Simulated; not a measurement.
# CH₅BrO₂Si: a spread of methods and bases

How do the results and run time of CH₅BrO₂Si respond when the settings are drawn wide?

The runs use an electronic-structure code, Gaussian basis; the settings change from run to run.

## Step 1: The relaxed structure

An earlier PBE0-D4 in a triple-zeta def2 set relaxation fixed the geometry.

SMILES `O[SiH2]C(O)Br`, 10 atoms, charge 0, spin multiplicity 1.

Atoms are counted from 1 here; the program's logs count them from 0.

Bond lengths: O1–Si2 1.646 Å, O1–H6 0.961 Å, Si2–C3 1.895 Å, Si2–H7 1.482 Å, Si2–H8 1.482 Å, C3–O4 1.368 Å, C3–Br5 2.032 Å, C3–H9 1.088 Å, O4–H10 0.965 Å. Angles: Si2–O1–H6 115.2°, O1–Si2–C3 106.2°, O1–Si2–H7 105.3°, O1–Si2–H8 114.4°, C3–Si2–H7 109.6°, C3–Si2–H8 109.3°, H7–Si2–H8 111.8°, Si2–C3–O4 115.1°, Si2–C3–Br5 102.2°, Si2–C3–H9 116.8°, O4–C3–Br5 111.3°, O4–C3–H9 108.3°, Br5–C3–H9 102.2°, C3–O4–H10 109.3°.

## Step 2: RPA/ANO-RCC-VTZP

This run has charge -1, multiplicity 2, restricted open-shell orbitals, atoms shaken by 0.15 Å, correlated electrons set to all, high accuracy.

File in.yaml:

```yaml
crystal:
  periodic: [false, false, false]
  atoms:
    - {symbol: O, position_ang: [-1.562660, -0.760471, 0.941659]}
    - {symbol: Si, position_ang: [-0.339742, -0.711985, -0.555873]}
    - {symbol: C, position_ang: [0.758504, 0.561263, -0.137576]}
    - {symbol: O, position_ang: [1.617971, 0.279930, 0.599258]}
    - {symbol: Br, position_ang: [-0.196362, 2.082086, 0.190301]}
    - {symbol: H, position_ang: [-1.964966, 0.045299, 0.888504]}
    - {symbol: H, position_ang: [0.292150, -1.960167, -0.723398]}
    - {symbol: H, position_ang: [-1.337049, -0.408258, -1.765310]}
    - {symbol: H, position_ang: [1.407219, 1.006467, -1.290207]}
    - {symbol: H, position_ang: [1.174972, 0.062990, 1.596746]}
basis:
  gaussian: {orbitals: ANO-RCC-VTZP}
total_charge: -1
magnetization: {spin_polarized: false, initial_magnetization: 1}
hamiltonian: {xc: {name: PBE}}
correlation: {method: rpa, electrons: all}
accuracy: high
```

On the command line:

```console
> dft run in.yaml --threads 4 --pin off --events-out ev --progress --plain --max-ram 10444MiB
```

Standard output:

```text
Functional definition: PBE
  name "PBE"
  cite "Perdew, Burke & Ernzerhof, Phys. Rev. Lett. 77, 3865 (1996) doi:10.1103/PhysRevLett.77.3865"
  parent pbe
  parameter kappa = 0.804
  parameter beta = 0.06672455060314922
  exchange = pbe_x(kappa = kappa, mu = beta*pi^2/3)
  correlation = pbe_c(beta = beta)
4547 factors; integrals over basis functions are off by at most 4.3e-9 eV
mean field evaluation 1: about -84003.6583 eV, gradient 6.0e1 eV
mean field evaluation 2: about -84003.6576 eV, gradient 6.0e1 eV
mean field evaluation 4: about -84006.0255 eV, gradient 4.4e1 eV
mean field evaluation 8: about -84011.1331 eV, gradient 2.6e0 eV
mean field evaluation 16: about -84011.0635 eV, gradient 2.8e0 eV
mean field evaluation 32: about -84011.0927 eV, gradient 5.4e-1 eV
mean field evaluation 64: about -84010.4163 eV, gradient 3.4e0 eV
mean field evaluation 96: about -83982.7153 eV, gradient 5.8e1 eV
mean field -84011.15935936 eV, -3087.3531616475 hartree, gradient 2.5e-8 eV, S^2 0.750000; 10 other end points of the search recorded, 0 dependent functions left out
mean field evaluation 128: about -83934.7790 eV, gradient 9.3e-2 eV
mean field evaluation 160: about -83934.2359 eV, gradient 1.0e0 eV
reference -83932.48320119 eV, -3084.4618661632 hartree; 39, 38 occupied and 198, 199 virtual orbitals, 4547 factors
Total energy: -83981.72033230 eV, -3086.2712973573 hartree
Relativity: scalar
```

Run time: 3.8 min. Hardware: 4 threads of Arm Neoverse V2, shared host; peak memory 3.8 GiB.

## Step 3: MP2/aug-pcseg-2

Set apart from the defaults: unrestricted orbitals, atoms shaken by 0.03 Å.

File in.yaml:

```yaml
crystal:
  periodic: [false, false, false]
  atoms:
    - {symbol: O, position_ang: [-1.340719, -0.849890, 0.769586]}
    - {symbol: Si, position_ang: [-0.505122, -0.686785, -0.559494]}
    - {symbol: C, position_ang: [0.868121, 0.571066, -0.213147]}
    - {symbol: O, position_ang: [1.629078, 0.295853, 0.880961]}
    - {symbol: Br, position_ang: [-0.215880, 2.269274, 0.155036]}
    - {symbol: H, position_ang: [-1.898839, -0.103247, 1.066385]}
    - {symbol: H, position_ang: [0.063014, -1.985739, -0.841267]}
    - {symbol: H, position_ang: [-1.256015, -0.222153, -1.786755]}
    - {symbol: H, position_ang: [1.477663, 0.922885, -0.973860]}
    - {symbol: H, position_ang: [1.089772, -0.161667, 1.596917]}
basis:
  gaussian: {orbitals: aug-pcseg-2}
magnetization: {spin_polarized: true, initial_magnetization: 0}
hamiltonian: {xc: {name: HF}}
correlation: {method: mp2}
output: {forces: true}
```

The command is unchanged.

Standard output:

```text
Functional definition: HF
  name "HF"
  cite "Fock, Z. Phys. 61, 126 (1930) doi:10.1007/BF01340294"
  parent pbe
  exchange = exact_x
  correlation = 0
2251 factors; integrals over basis functions are off by at most 9.2e-4 eV
mean field evaluation 1: about -83044.9126 eV, gradient 3.1e1 eV
mean field evaluation 2: about -83044.9162 eV, gradient 3.1e1 eV
mean field evaluation 4: about -83048.8626 eV, gradient 2.8e0 eV
mean field evaluation 8: about -83048.9198 eV, gradient 4.4e-4 eV
mean field -83048.91976762 eV, -3051.9915088806 hartree, gradient 1.7e-6 eV, S^2 0.000000; 0 other end points of the search recorded, 0 dependent functions left out
17 core orbitals not correlated: weight in the atoms' cores, before any rotation towards them, 1.000 or more for the frozen orbitals, at most 0.000 for the correlated occupied ones
reference -83048.91976762 eV, -3051.9915088806 hartree; 21, 21 occupied and 324, 324 virtual orbitals, 2251 factors
second order -27.25918382 eV of doubles, -0.00000000 eV of singles
the calculation of the forces begins
Total energy: -83076.17895145 eV, -3052.9932654091 hartree
Atom 0 at    -1.340719    -0.849890     0.769586 Å, force    -1.973955     0.498058     2.448183 eV/Å
Atom 1 at    -0.505122    -0.686785    -0.559494 Å, force     0.861876     0.781632    -3.064966 eV/Å
Atom 2 at     0.868121     0.571066    -0.213147 Å, force    -1.784853    -0.038785     1.362706 eV/Å
Atom 3 at     1.629078     0.295853     0.880961 Å, force    -0.158224    -1.104139     1.793202 eV/Å
Atom 4 at    -0.215880     2.269274     0.155036 Å, force    -0.068735    -0.096721    -0.082371 eV/Å
Atom 5 at    -1.898839    -0.103247     1.066385 Å, force     0.567067    -0.693938    -0.234531 eV/Å
Atom 6 at     0.063014    -1.985739    -0.841267 Å, force     0.309203    -0.499781     0.016696 eV/Å
Atom 7 at    -1.256015    -0.222153    -1.786755 Å, force     0.221476    -0.118780     0.624113 eV/Å
Atom 8 at     1.477663     0.922885    -0.973860 Å, force     1.183623     0.386931    -1.442837 eV/Å
Atom 9 at     1.089772    -0.161667     1.596917 Å, force     0.842522     0.885523    -1.420196 eV/Å
Dipole moment:    -0.134618    -0.242633     0.007712 e Å
```

Wall time 78 s (4 threads of Arm Neoverse V2, shared host); peak memory 2.4 GiB.

Largest force 3.278 eV/Å, dipole 1.33 D, ⟨S²⟩ 0.000.

## Step 4: PBE/x2c-TZVPPall

Options: D4 dispersion.

File in.yaml:

```yaml
crystal:
  periodic: [false, false, false]
  atoms:
    - {symbol: O, position_ang: [-1.372775, -0.881060, 0.762216]}
    - {symbol: Si, position_ang: [-0.479423, -0.689524, -0.607136]}
    - {symbol: C, position_ang: [0.866922, 0.576154, -0.186373]}
    - {symbol: O, position_ang: [1.639725, 0.262996, 0.898659]}
    - {symbol: Br, position_ang: [-0.217181, 2.263655, 0.142223]}
    - {symbol: H, position_ang: [-1.854861, -0.100287, 1.048852]}
    - {symbol: H, position_ang: [0.141030, -2.012295, -0.858208]}
    - {symbol: H, position_ang: [-1.251595, -0.213446, -1.779091]}
    - {symbol: H, position_ang: [1.525180, 0.880400, -0.997941]}
    - {symbol: H, position_ang: [1.085979, -0.137793, 1.579801]}
basis:
  gaussian: {orbitals: x2c-TZVPPall}
hamiltonian: {xc: {name: PBE}, dispersion: d4}
output: {forces: true}
```

Launched as before.

Standard output:

```text
Functional definition: PBE
  name "PBE"
  cite "Perdew, Burke & Ernzerhof, Phys. Rev. Lett. 77, 3865 (1996) doi:10.1103/PhysRevLett.77.3865"
  parent pbe
  parameter kappa = 0.804
  parameter beta = 0.06672455060314922
  exchange = pbe_x(kappa = kappa, mu = beta*pi^2/3)
  correlation = pbe_c(beta = beta)
1457 factors; their error is unknown
mean field evaluation 1: about -84001.6304 eV, gradient 8.5e1 eV
mean field evaluation 2: about -83941.9695 eV, gradient 1.9e2 eV
mean field evaluation 4: about -84013.7650 eV, gradient 2.2e1 eV
mean field evaluation 8: about -84014.7068 eV, gradient 1.8e-1 eV
mean field evaluation 16: about -84014.6796 eV, gradient 5.9e-4 eV
mean field -84014.67962874 eV, -3087.4825291610 hartree, gradient 1.6e-5 eV, S^2 0.000000; 0 other end points of the search recorded, 0 dependent functions left out
the calculation of the forces begins
reference -84014.67966766 eV, -3087.4825305913 hartree; 38, 38 occupied and 215, 215 virtual orbitals, 1457 factors
Total energy: -84014.92807378 eV, -3087.4916593479 hartree
Relativity: scalar
Atom 0 at    -1.372775    -0.881060     0.762216 Å, force    -0.068937    -0.491433     0.318010 eV/Å
Atom 1 at    -0.479423    -0.689524    -0.607136 Å, force     0.139959     0.097480    -0.316344 eV/Å
Atom 2 at     0.866922     0.576154    -0.186373 Å, force    -0.089807    -0.148656    -0.239441 eV/Å
Atom 3 at     1.639725     0.262996     0.898659 Å, force     0.637248     0.076364     0.074019 eV/Å
Atom 4 at    -0.217181     2.263655     0.142223 Å, force    -0.236436     0.343680     0.043676 eV/Å
Atom 5 at    -1.854861    -0.100287     1.048852 Å, force    -0.212856     0.378349     0.127635 eV/Å
Atom 6 at     0.141030    -2.012295    -0.858208 Å, force     0.052841    -0.156605    -0.012771 eV/Å
Atom 7 at    -1.251595    -0.213446    -1.779091 Å, force    -0.082519     0.038745    -0.150837 eV/Å
Atom 8 at     1.525180     0.880400    -0.997941 Å, force     0.159956     0.073181    -0.171576 eV/Å
Atom 9 at     1.085979    -0.137793     1.579801 Å, force    -0.299448    -0.211104     0.327629 eV/Å
Dipole moment:    -0.061579    -0.158273    -0.022723 e Å
```

It took 3.1 s on 4 threads of Arm Neoverse V2, shared host; peak memory 0.38 GiB.

Largest force 0.646 eV/Å, dipole 0.82 D.

## Step 5: rPW86-PBE/aug-pcseg-2

Options: atoms shaken by 0.03 Å, D4 dispersion.

File in.yaml:

```yaml
crystal:
  periodic: [false, false, false]
  atoms:
    - {symbol: O, position_ang: [-1.417301, -0.873592, 0.760295]}
    - {symbol: Si, position_ang: [-0.517606, -0.658914, -0.565439]}
    - {symbol: C, position_ang: [0.883891, 0.546766, -0.197604]}
    - {symbol: O, position_ang: [1.678198, 0.270902, 0.891264]}
    - {symbol: Br, position_ang: [-0.225735, 2.305217, 0.121323]}
    - {symbol: H, position_ang: [-1.888131, -0.131996, 1.112488]}
    - {symbol: H, position_ang: [0.148800, -1.991724, -0.840128]}
    - {symbol: H, position_ang: [-1.271460, -0.208200, -1.760593]}
    - {symbol: H, position_ang: [1.495900, 0.846663, -0.984010]}
    - {symbol: H, position_ang: [1.132952, -0.154647, 1.586438]}
basis:
  gaussian: {orbitals: aug-pcseg-2}
hamiltonian: {xc: {name: rPW86-PBE}, dispersion: d4}
output: {forces: true}
```

Same command.

Standard output:

```text
Functional definition: rPW86-PBE
  name "rPW86-PBE"
  cite "Murray, Lee & Langreth, J. Chem. Theory Comput. 5, 2754 (2009) doi:10.1021/ct900365q"
  cite "Perdew, Burke & Ernzerhof, Phys. Rev. Lett. 77, 3865 (1996) doi:10.1103/PhysRevLett.77.3865"
  parent pbe
  exchange = rpw86_x
  correlation = pbe_c
1661 factors; their error is unknown
mean field evaluation 1: about -83165.3801 eV, gradient 9.6e1 eV
mean field evaluation 2: about -83042.4022 eV, gradient 2.4e2 eV
mean field evaluation 4: about -83180.4649 eV, gradient 3.6e1 eV
mean field evaluation 8: about -83182.6497 eV, gradient 3.3e-1 eV
mean field evaluation 16: about -83182.5814 eV, gradient 4.5e-4 eV
mean field -83182.58141329 eV, -3056.9034837595 hartree, gradient 3.8e-5 eV, S^2 0.000000; 0 other end points of the search recorded, 0 dependent functions left out
the calculation of the forces begins
reference -83182.58157982 eV, -3056.9034898796 hartree; 38, 38 occupied and 324, 324 virtual orbitals, 1661 factors
Total energy: -83182.86313444 eV, -3056.9138368209 hartree
Atom 0 at    -1.417301    -0.873592     0.760295 Å, force    -0.167438    -1.025817     0.829628 eV/Å
Atom 1 at    -0.517606    -0.658914    -0.565439 Å, force     0.903139    -0.654633    -1.533642 eV/Å
Atom 2 at     0.883891     0.546766    -0.197604 Å, force    -1.020029    -0.190745     1.304539 eV/Å
Atom 3 at     1.678198     0.270902     0.891264 Å, force    -0.021177    -0.294168     0.436031 eV/Å
Atom 4 at    -0.225735     2.305217     0.121323 Å, force    -0.107047     0.267541     0.049748 eV/Å
Atom 5 at    -1.888131    -0.131996     1.112488 Å, force    -0.584576     0.889182     0.409095 eV/Å
Atom 6 at     0.148800    -1.991724    -0.840128 Å, force    -0.286925     0.290067     0.124144 eV/Å
Atom 7 at    -1.271460    -0.208200    -1.760593 Å, force    -0.015861     0.065499    -0.018477 eV/Å
Atom 8 at     1.495900     0.846663    -0.984010 Å, force     1.083110     0.510922    -1.429016 eV/Å
Atom 9 at     1.132952    -0.154647     1.586438 Å, force     0.216805     0.142152    -0.172048 eV/Å
Dipole moment:    -0.063501    -0.204223     0.012397 e Å
```

It took 16 s on 4 threads of Arm Neoverse V2, shared host; peak memory 0.77 GiB.

Largest force 1.896 eV/Å, dipole 1.03 D.

## Step 6: B3LYP/aug-cc-pVTZ

Set apart from the defaults: atoms shaken by 0.08 Å, the search for lower states set to off.

File in.yaml:

```yaml
crystal:
  periodic: [false, false, false]
  atoms:
    - {symbol: O, position_ang: [-1.200869, -0.971849, 0.775353]}
    - {symbol: Si, position_ang: [-0.341059, -0.612431, -0.647648]}
    - {symbol: C, position_ang: [1.012077, 0.481576, -0.294374]}
    - {symbol: O, position_ang: [1.639570, 0.215709, 0.825527]}
    - {symbol: Br, position_ang: [-0.392023, 2.379575, 0.189560]}
    - {symbol: H, position_ang: [-1.851241, -0.185333, 0.943475]}
    - {symbol: H, position_ang: [0.343323, -1.976518, -0.846136]}
    - {symbol: H, position_ang: [-1.369968, -0.216813, -1.691261]}
    - {symbol: H, position_ang: [1.421696, 0.731615, -1.012153]}
    - {symbol: H, position_ang: [1.229245, -0.188064, 1.610407]}
basis:
  gaussian: {orbitals: aug-cc-pVTZ}
hamiltonian: {xc: {name: B3LYP}}
scf: {lower_state_search: off}
```

The command is unchanged.

Standard output:

```text
Functional definition: B3LYP
  name "B3LYP"
  cite "Stephens, Devlin, Chabalowski & Frisch, J. Phys. Chem. 98, 11623 (1994) doi:10.1021/j100096a001"
  cite "Becke, Phys. Rev. A 38, 3098 (1988) doi:10.1103/PhysRevA.38.3098"
  cite "Lee, Yang & Parr, Phys. Rev. B 37, 785 (1988) doi:10.1103/PhysRevB.37.785"
  cite "Vosko, Wilk & Nusair, Can. J. Phys. 58, 1200 (1980) doi:10.1139/p80-159"
  parameter a0 = 0.2
  parameter ax = 0.72
  parameter ac = 0.81
  exchange = (1 - a0 - ax)*slater_x + ax*b88_x + a0*exact_x
  correlation = (1 - ac)*vwn_rpa_c + ac*lyp_c
these checks for a lower state are left out or cut short: stability, starts, cluster_reference, orbital_swaps, neighbouring_geometries, increment
1770 factors; their error is unknown
mean field evaluation 1: about -83126.6476 eV, gradient 8.4e1 eV
mean field evaluation 2: about -83091.9212 eV, gradient 1.5e2 eV
mean field evaluation 4: about -83139.5511 eV, gradient 1.7e1 eV
mean field evaluation 8: about -83140.2018 eV, gradient 9.2e-2 eV
mean field evaluation 16: about -83140.3908 eV, gradient 6.6e-5 eV
mean field -83140.39077733 eV, -3055.3530064860 hartree, gradient 5.7e-6 eV, S^2 0.000000; 0 other end points of the search recorded, 0 dependent functions left out
reference -83140.39109589 eV, -3055.3530181927 hartree; 38, 38 occupied and 324, 324 virtual orbitals, 1770 factors
Total energy: -83140.39109589 eV, -3055.3530181927 hartree
Checks for a lower state left out: stability, starts, cluster_reference, orbital_swaps, neighbouring_geometries, increment
```

It took 5.5 s on 4 threads of Arm Neoverse V2, shared host; peak memory 1.1 GiB.

## Step 7: wB97/def2-mTZVP

This run has charge +1, multiplicity 2.

File in.yaml:

```yaml
crystal:
  periodic: [false, false, false]
  atoms:
    - {symbol: O, position_ang: [-1.372775, -0.881060, 0.762216]}
    - {symbol: Si, position_ang: [-0.479423, -0.689524, -0.607136]}
    - {symbol: C, position_ang: [0.866922, 0.576154, -0.186373]}
    - {symbol: O, position_ang: [1.639725, 0.262996, 0.898659]}
    - {symbol: Br, position_ang: [-0.217181, 2.263655, 0.142223]}
    - {symbol: H, position_ang: [-1.854861, -0.100287, 1.048852]}
    - {symbol: H, position_ang: [0.141030, -2.012295, -0.858208]}
    - {symbol: H, position_ang: [-1.251595, -0.213446, -1.779091]}
    - {symbol: H, position_ang: [1.525180, 0.880400, -0.997941]}
    - {symbol: H, position_ang: [1.085979, -0.137793, 1.579801]}
basis:
  gaussian: {orbitals: def2-mTZVP}
total_charge: 1
magnetization: {spin_polarized: true, initial_magnetization: 1}
hamiltonian: {xc: {name: wB97}}
output: {forces: true}
```

Same command.

Standard output:

```text
Functional definition: wB97
  name "wB97"
  cite "Chai & Head-Gordon, J. Chem. Phys. 128, 084106 (2008) doi:10.1063/1.2834918"
  cite "Becke, J. Chem. Phys. 107, 8554 (1997) doi:10.1063/1.475007"
  parameter omega = 0.4/bohr
  parameter cx1 = 1.13116
  parameter cx2 = -2.74915
  parameter cx3 = 12.0900
  parameter cx4 = -5.71642
  parameter css1 = -2.55352
  parameter css2 = 11.8926
  parameter css3 = -26.9452
  parameter css4 = 17.0927
  parameter cos1 = 3.99051
  parameter cos2 = -17.0066
  parameter cos3 = 1.07292
  parameter cos4 = 8.88211
  # The coefficients of nought are those of the uniform gas.
  exchange = spin_sum(e_x_unif_sr(omega)*poly(b97_u_x, 1, cx1, cx2, cx3, cx4)) + exact_x_lr(omega)
  correlation = spin_sum(e_c_pw_same_spin*poly(b97_u_same, 1, css1, css2, css3, css4))
      + integral(e_c_pw_opposite_spin*poly(b97_u_opposite, 1, cos1, cos2, cos3, cos4))
1288 factors; their error is unknown
476 factors; integrals over basis functions are off by at most 1.4e-5 eV
mean field evaluation 1: about -83119.8476 eV, gradient 6.0e1 eV
mean field evaluation 2: about -83105.8844 eV, gradient 8.4e1 eV
mean field evaluation 4: about -83132.0104 eV, gradient 3.2e0 eV
mean field evaluation 8: about -83132.1050 eV, gradient 2.5e-1 eV
mean field evaluation 16: about -83132.0763 eV, gradient 1.7e-1 eV
mean field evaluation 32: about -83132.0794 eV, gradient 4.8e-4 eV
mean field -83132.07942977 eV, -3055.0475700969 hartree, gradient 1.0e-6 eV, S^2 0.765074; 4 other end points of the search recorded, 0 dependent functions left out
the calculation of the forces begins
reference -83132.07941958 eV, -3055.0475697223 hartree; 38, 37 occupied and 102, 103 virtual orbitals, 1288 factors
Total energy: -83132.07941958 eV, -3055.0475697223 hartree
Atom 0 at    -1.372775    -0.881060     0.762216 Å, force     0.636024     0.408115    -0.128954 eV/Å
Atom 1 at    -0.479423    -0.689524    -0.607136 Å, force    -2.356740    -2.247454    -0.896891 eV/Å
Atom 2 at     0.866922     0.576154    -0.186373 Å, force     2.546009     2.326512     2.010435 eV/Å
Atom 3 at     1.639725     0.262996     0.898659 Å, force    -0.995155    -0.098824    -1.747854 eV/Å
Atom 4 at    -0.217181     2.263655     0.142223 Å, force     0.178181    -0.641185    -0.167294 eV/Å
Atom 5 at    -1.854861    -0.100287     1.048852 Å, force    -0.517259    -0.083141     0.311737 eV/Å
Atom 6 at     0.141030    -2.012295    -0.858208 Å, force     0.386396     0.435079     0.091037 eV/Å
Atom 7 at    -1.251595    -0.213446    -1.779091 Å, force     0.315244     0.261249     0.189398 eV/Å
Atom 8 at     1.525180     0.880400    -0.997941 Å, force    -0.029549    -0.300397    -0.401504 eV/Å
Atom 9 at     1.085979    -0.137793     1.579801 Å, force    -0.163150    -0.059952     0.739889 eV/Å
Dipole moment:     0.126783    -0.075814    -0.153969 e Å
```

It took 32 s on 4 threads of Arm Neoverse V2, shared host; peak memory 0.69 GiB.

Largest force 3.992 eV/Å, ⟨S²⟩ 0.765.

## Step 8: LC-wPBE/cc-pVTZ-DK

in.yaml: that of step 7 with these lines changed.

```diff
@@ -14,6 +14,3 @@
 basis:
-  gaussian: {orbitals: def2-mTZVP}
-total_charge: 1
-magnetization: {spin_polarized: true, initial_magnetization: 1}
-hamiltonian: {xc: {name: wB97}}
-output: {forces: true}
+  gaussian: {orbitals: cc-pVTZ-DK}
+hamiltonian: {xc: {name: LC-wPBE}}
```

Launched as before.

Standard output:

```text
Functional definition: LC-wPBE
  name "LC-wPBE"
  cite "Vydrov & Scuseria, J. Chem. Phys. 125, 234109 (2006) doi:10.1063/1.2409292"
  cite "Heyd & Scuseria, J. Chem. Phys. 120, 7274 (2004) doi:10.1063/1.1668634"
  cite "Ernzerhof & Perdew, J. Chem. Phys. 109, 3313 (1998) doi:10.1063/1.476928"
  cite "Perdew, Burke & Ernzerhof, Phys. Rev. Lett. 77, 3865 (1996) doi:10.1103/PhysRevLett.77.3865"
  parent pbe
  parameter omega = 0.4/bohr
  exchange = pbe_x_sr(omega) + exact_x_lr(omega)
  correlation = pbe_c
1445 factors; their error is unknown
429 factors; integrals over basis functions are off by at most 6.0e-5 eV
mean field evaluation 1: about -84014.8012 eV, gradient 5.9e1 eV
mean field evaluation 2: about -84013.8899 eV, gradient 6.5e1 eV
mean field evaluation 4: about -84020.2014 eV, gradient 1.4e0 eV
mean field evaluation 8: about -84020.2054 eV, gradient 4.1e-2 eV
mean field evaluation 16: about -84020.1574 eV, gradient 1.3e-4 eV
mean field -84020.15743293 eV, -3087.6838347519 hartree, gradient 3.5e-5 eV, S^2 0.000000; 0 other end points of the search recorded, 0 dependent functions left out
reference -84020.15743293 eV, -3087.6838347522 hartree; 38, 38 occupied and 199, 199 virtual orbitals, 1445 factors
Total energy: -84020.15743293 eV, -3087.6838347522 hartree
Relativity: scalar
```

It took 2.8 s on 4 threads of Arm Neoverse V2, shared host; peak memory 0.49 GiB.

[end of part 1 of 2]
